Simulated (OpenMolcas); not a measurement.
# Cr²⁺ among point charges: CASSCF and CASPT2 levels and susceptibility, part 2 of 2

How does a field of 4 point charges split the states of Cr²⁺, and what χT follows?

OpenMolcas 26.06; ANO-RCC-VDZP, DKH2, active space 4 electrons in 5 orbitals (3d), orbitals: per spin and parity. Surroundings: 4 point charges of -2 e arranged as a tetrahedron (Td), 1.98 Å from the ion. The steps go on from the part before.

## Step 7: CASPT2: IPEA 0.25, imaginary shift 0.1 (closed shells correlated: 3s 3p)

The input, a.inp:

```
>>> COPY JOB001 $Project.JobIph
&CASPT2
Multistate=5 1 2 3 4 5
NoMult
Frozen=5
IPEA=0.25
Imaginary=0.1
MaxIter=60
WThr=0.0 0.3 0.05
PrWF=0.5
NoMix
>>> COPY JOB002 $Project.JobIph
&CASPT2
Multistate=45 1 2 3 4 5 6 7 8 9 10 11 12 13 14 15 16 17 18 19 20 21 22
23 24 25 26 27 28 29 30 31 32 33 34 35 36 37 38 39 40 41 42 43 44 45
NoMult
Frozen=5
IPEA=0.25
Imaginary=0.1
MaxIter=60
WThr=0.0 0.3 0.05
PrWF=0.5
NoMix
>>> COPY JOB003 $Project.JobIph
&CASPT2
Multistate=50 1 2 3 4 5 6 7 8 9 10 11 12 13 14 15 16 17 18 19 20 21 22
23 24 25 26 27 28 29 30 31 32 33 34 35 36 37 38 39 40 41 42 43 44 45 46
47 48 49 50
NoMult
Frozen=5
IPEA=0.25
Imaginary=0.1
MaxIter=60
WThr=0.0 0.3 0.05
PrWF=0.5
NoMix
```

Launch:

```console
> OMP_NUM_THREADS=1 MOLCAS_MEM=1689 MOLCAS_PROJECT=a pymolcas a.inp > a.log
```

Log:

```text
Orbital specifications:
      -----------------------

      Symmetry species                           1
                                                 a
      Frozen orbitals                            5
      Inactive orbitals                          4
      Active orbitals                            5
      Secondary orbitals                        20
      Deleted orbitals                           0
      Number of basis functions                 34
Type of calculation                        SS-CASPT2
      Fock operator                              state-specific
      IPEA shift                                 0.25
      Real shift                                 0.00
      Imaginary shift                            0.10
      The input orbitals will be transformed to quasi-canonical
Reference energy:       -1053.1649120933
      E2 (Non-variational):      -0.3082577462
      Shift correction:          -0.0002630136
      E2 (Variational):          -0.3085207598
      Total energy:           -1053.4734328531
      Residual norm:              0.0000009440
      Reference weight:           0.94042
      Contributions to the CASPT2 correlation energy
      Active & Virtual Only:         -0.0477256083
      One Inactive Excited:          -0.1434317631
      Two Inactive Excited:          -0.1171003748
Reference energy:       -1053.1649120933
      E2 (Non-variational):      -0.3082756360
      Shift correction:          -0.0002659906
      E2 (Variational):          -0.3085416266
      Total energy:           -1053.4734537200
      Residual norm:              0.0000001600
      Reference weight:           0.94035
      Contributions to the CASPT2 correlation energy
      Active & Virtual Only:         -0.0477260833
      One Inactive Excited:          -0.1434505622
      Two Inactive Excited:          -0.1170989905
::    CASPT2 Root  1     Total energy:  -1053.47343285
::    CASPT2 Root  2     Total energy:  -1053.47345372
::    CASPT2 Root  3     Total energy:  -1053.47344698
::    CASPT2 Root  4     Total energy:  -1053.46365900
::    CASPT2 Root  5     Total energy:  -1053.46360305
Orbital specifications:
      -----------------------

      Symmetry species                           1
                                                 a
      Frozen orbitals                            5
      Inactive orbitals                          4
      Active orbitals                            5
      Secondary orbitals                        20
      Deleted orbitals                           0
      Number of basis functions                 34
Type of calculation                        SS-CASPT2
      Fock operator                              state-specific
      IPEA shift                                 0.25
      Real shift                                 0.00
      Imaginary shift                            0.10
      The input orbitals will be transformed to quasi-canonical
Reference energy:       -1053.0824176148
      E2 (Non-variational):      -0.3127201363
      Shift correction:          -0.0005247356
      E2 (Variational):          -0.3132448720
      Total energy:           -1053.3956624867
      Residual norm:              0.0000001826
      Reference weight:           0.93972
      Contributions to the CASPT2 correlation energy
      Active & Virtual Only:         -0.0500975610
      One Inactive Excited:          -0.1469307861
      Two Inactive Excited:          -0.1156917893
Reference energy:       -1053.0824176148
      E2 (Non-variational):      -0.3131838431
      Shift correction:          -0.0005249535
      E2 (Variational):          -0.3137087966
      Total energy:           -1053.3961264114
      Residual norm:              0.0000001821
      Reference weight:           0.93908
      Contributions to the CASPT2 correlation energy
      Active & Virtual Only:         -0.0503766809
      One Inactive Excited:          -0.1470702543
      Two Inactive Excited:          -0.1157369079
::    CASPT2 Root  1     Total energy:  -1053.39566249
::    CASPT2 Root  2     Total energy:  -1053.39612641
::    CASPT2 Root  3     Total energy:  -1053.39635949
::    CASPT2 Root  4     Total energy:  -1053.39439905
::    CASPT2 Root  5     Total energy:  -1053.39474328
::    CASPT2 Root  6     Total energy:  -1053.39399974
::    CASPT2 Root  7     Total energy:  -1053.39595137
::    CASPT2 Root  8     Total energy:  -1053.39557036
::    CASPT2 Root  9     Total energy:  -1053.39520421
::    CASPT2 Root 10     Total energy:  -1053.39229276
::    CASPT2 Root 11     Total energy:  -1053.39260013
::    CASPT2 Root 12     Total energy:  -1053.39550495
::    CASPT2 Root 13     Total energy:  -1053.39560452
::    CASPT2 Root 14     Total energy:  -1053.39550372
::    CASPT2 Root 15     Total energy:  -1053.38966277
::    CASPT2 Root 16     Total energy:  -1053.38933217
::    CASPT2 Root 17     Total energy:  -1053.38966364
::    CASPT2 Root 18     Total energy:  -1053.38514674
::    CASPT2 Root 19     Total energy:  -1053.38647051
::    CASPT2 Root 20     Total energy:  -1053.38588708
::    CASPT2 Root 21     Total energy:  -1053.38872000
::    CASPT2 Root 22     Total energy:  -1053.38370876
::    CASPT2 Root 23     Total energy:  -1053.38362577
::    CASPT2 Root 24     Total energy:  -1053.38362180
::    CASPT2 Root 25     Total energy:  -1053.37714662
::    CASPT2 Root 26     Total energy:  -1053.37727691
::    CASPT2 Root 27     Total energy:  -1053.37369840
::    CASPT2 Root 28     Total energy:  -1053.37377291
::    CASPT2 Root 29     Total energy:  -1053.37364322
::    CASPT2 Root 30     Total energy:  -1053.37463257
Orbital specifications:
      -----------------------

      Symmetry species                           1
                                                 a
      Frozen orbitals                            5
      Inactive orbitals                          4
      Active orbitals                            5
      Secondary orbitals                        20
      Deleted orbitals                           0
      Number of basis functions                 34
Type of calculation                        SS-CASPT2
      Fock operator                              state-specific
      IPEA shift                                 0.25
      Real shift                                 0.00
      Imaginary shift                            0.10
      The input orbitals will be transformed to quasi-canonical
Reference energy:       -1053.0483650634
      E2 (Non-variational):      -0.3068347988
      Shift correction:          -0.0001215784
      E2 (Variational):          -0.3069563772
      Total energy:           -1053.3553214406
      Residual norm:              0.0000001327
      Reference weight:           0.94761
      Contributions to the CASPT2 correlation energy
      Active & Virtual Only:         -0.0462622220
      One Inactive Excited:          -0.1457424310
      Two Inactive Excited:          -0.1148301458
Reference energy:       -1053.0428570241
      E2 (Non-variational):      -0.3140189879
      Shift correction:          -0.0003012015
      E2 (Variational):          -0.3143201894
      Total energy:           -1053.3571772135
      Residual norm:              0.0000008352
      Reference weight:           0.94144
      Contributions to the CASPT2 correlation energy
      Active & Virtual Only:         -0.0490348454
      One Inactive Excited:          -0.1508910320
      Two Inactive Excited:          -0.1140931106
::    CASPT2 Root  1     Total energy:  -1053.35532144
::    CASPT2 Root  2     Total energy:  -1053.35717721
::    CASPT2 Root  3     Total energy:  -1053.35650520
::    CASPT2 Root  4     Total energy:  -1053.35802819
::    CASPT2 Root  5     Total energy:  -1053.35670256
::    CASPT2 Root  6     Total energy:  -1053.35687056
::    CASPT2 Root  7     Total energy:  -1053.35661898
::    CASPT2 Root  8     Total energy:  -1053.35544752
::    CASPT2 Root  9     Total energy:  -1053.35626591
::    CASPT2 Root 10     Total energy:  -1053.36044814
::    CASPT2 Root 11     Total energy:  -1053.35486971
::    CASPT2 Root 12     Total energy:  -1053.35493370
::    CASPT2 Root 13     Total energy:  -1053.35488878
::    CASPT2 Root 14     Total energy:  -1053.35616163
::    CASPT2 Root 15     Total energy:  -1053.35890049
::    CASPT2 Root 16     Total energy:  -1053.36026054
::    CASPT2 Root 17     Total energy:  -1053.35920726
::    CASPT2 Root 18     Total energy:  -1053.35395990
::    CASPT2 Root 19     Total energy:  -1053.35359583
::    CASPT2 Root 20     Total energy:  -1053.35457173
::    CASPT2 Root 21     Total energy:  -1053.35592167
::    CASPT2 Root 22     Total energy:  -1053.35512567
::    CASPT2 Root 23     Total energy:  -1053.35300572
::    CASPT2 Root 24     Total energy:  -1053.33267454
::    CASPT2 Root 25     Total energy:  -1053.33269521
::    CASPT2 Root 26     Total energy:  -1053.33246483
::    CASPT2 Root 27     Total energy:  -1053.32471552
::    CASPT2 Root 28     Total energy:  -1053.32421341
::    CASPT2 Root 29     Total energy:  -1053.30972052
::    CASPT2 Root 30     Total energy:  -1053.30748710
```

Time for this run: 11 s (1 thread, shared host).

SS-CASPT2: lowest energy less the reference's lowest, -0.3085 hartree; reference weights 0.901 to 0.948.

States without spin-orbit coupling:

| state | degeneracy | E (cm-1) | free-ion L (%) |
| --- | --- | --- | --- |
| 5T2 | 3 | 0 | D (100) |
| 5E | 2 | 2154 | D (100) |
| 3T1 | 3 | 16986 | H (82) |
| 3T1 | 3 | 17090 | H (75) |
| 3T1 | 3 | 17099 | P (63) |
| 3T2 | 3 | 17353 | H (94) |
| 3E | 2 | 17777 | H (93) |
| 3T2 | 3 | 18412 | F (69) |
| 3A2 | 1 | 18595 | F (100) |
| 3T1 | 3 | 19228 | F (52) |
| 3T2 | 3 | 19707 | G (74) |
| 3E | 2 | 21121 | G (92) |
| 3A1 | 1 | 21687 | G (100) |
| 3T1 | 3 | 21890 | G (79) |
| 1A1 | 1 | 24800 | G (50) |
| 1T1 | 3 | 25018 | G (76) |
| 3T2 | 3 | 25274 | D (99) |
| 1T1 | 3 | 25505 | I (76) |
| 1T2 | 3 | 25616 | I (97) |
| 1A2 | 1 | 25741 | I (99) |
| 1E | 2 | 25808 | G (52) |
| 1A1 | 1 | 25925 | I (60) |
| 1T2 | 3 | 25950 | G (86) |
| 1T2 | 3 | 26018 | I (88) |

With spin-orbit coupling:

```
E (cm-1)  Degeneracy  Label  2S+1
       0           1     A1     5
      23           3     T1     5
      45           3     T2     5
     200           2      E     5
     220           3     T1     5
     340           3     T2     5
    2320           1     A2     5
    2330           3     T2     5
    2340           2      E     5
    2350           3     T1     5
    2350           1     A1     5
   16640           1     A1     3
   16970           3     T1     3
   17070           1     A1     3
   17100           2      E     3
   17110           3     T1     3
   17140           3     T2     3
   17230           3     T2     3
   17230           2      E     3
   17270           3     T1     3
   17350           1     A1     3
   17460           3     T1     3
   17490           3     T2     3
   17490           2      E     3
```

Powder χT (cm³ K/mol): 0.17 at 2 K, 0.43 at 5 K, 0.82 at 10 K, 1.25 at 20 K, 1.62 at 50 K, 1.93 at 100 K, 2.16 at 150 K, 2.34 at 200 K, 2.48 at 250 K, 2.58 at 300 K.

## Step 8: The methods side by side

A. CASSCF
B. SS-CASPT2, IPEA 0.25, imaginary shift 0.1 (closed shells correlated: 3s 3p)

| method | ground state | first state of that spin (cm-1) | first gap with spin-orbit (cm-1) | χT at 300 K |
| --- | --- | --- | --- | --- |
| A | 5T2 | 5E 2112 | 22.7 | 2.58 |
| B | 5T2 | 5E 2154 | 23.2 | 2.58 |

## Step 9: Outcome

This closing draws on all 2 parts.

| quantity | value |
| --- | --- |
| method | SS-CASPT2, IPEA 0.25, imaginary shift 0.1 (closed shells correlated: 3s 3p) |
| spin-free ground state | 5T2, 3-fold in its orbital part |
| first state of the same spin within the active space | 5E at 2150 cm⁻¹ |
| lowest level | 1-fold A1 |
| next level | 23.2 cm⁻¹ |
| χT at 300 K | 2.58 cm³ K/mol |
| effective moment at 300 K | 4.54 μB |

Cost by method:

| method | time of its own steps | time with the reference |
| --- | --- | --- |
| A. CASSCF | 25 s | 25 s |
| B. SS-CASPT2, IPEA 0.25, imaginary shift 0.1, +3s 3p | 11 s | 36 s |

Times are of one thread on a shared host.

The spin-free ground state (5T2) comes to 100 % from free-ion D terms and keeps the highest spin of the shell. χT at 300 K is 2.58, against 3.01 cm³ K/mol for the spin alone, so spin-orbit coupling lowers it. An active space of the d shell alone favours high spin; real ions in strong fields can be low spin. CASPT2 does not keep the components of a term degenerate, and the means are used. The field of point charges can differ much from that of real complexes. Point charges carry no covalency, so the field is a model and not that of real ligands.

Of two timed runs behind this, the shorter took 11 s of wall time and the longer 25 s, on one thread (processor not recorded).
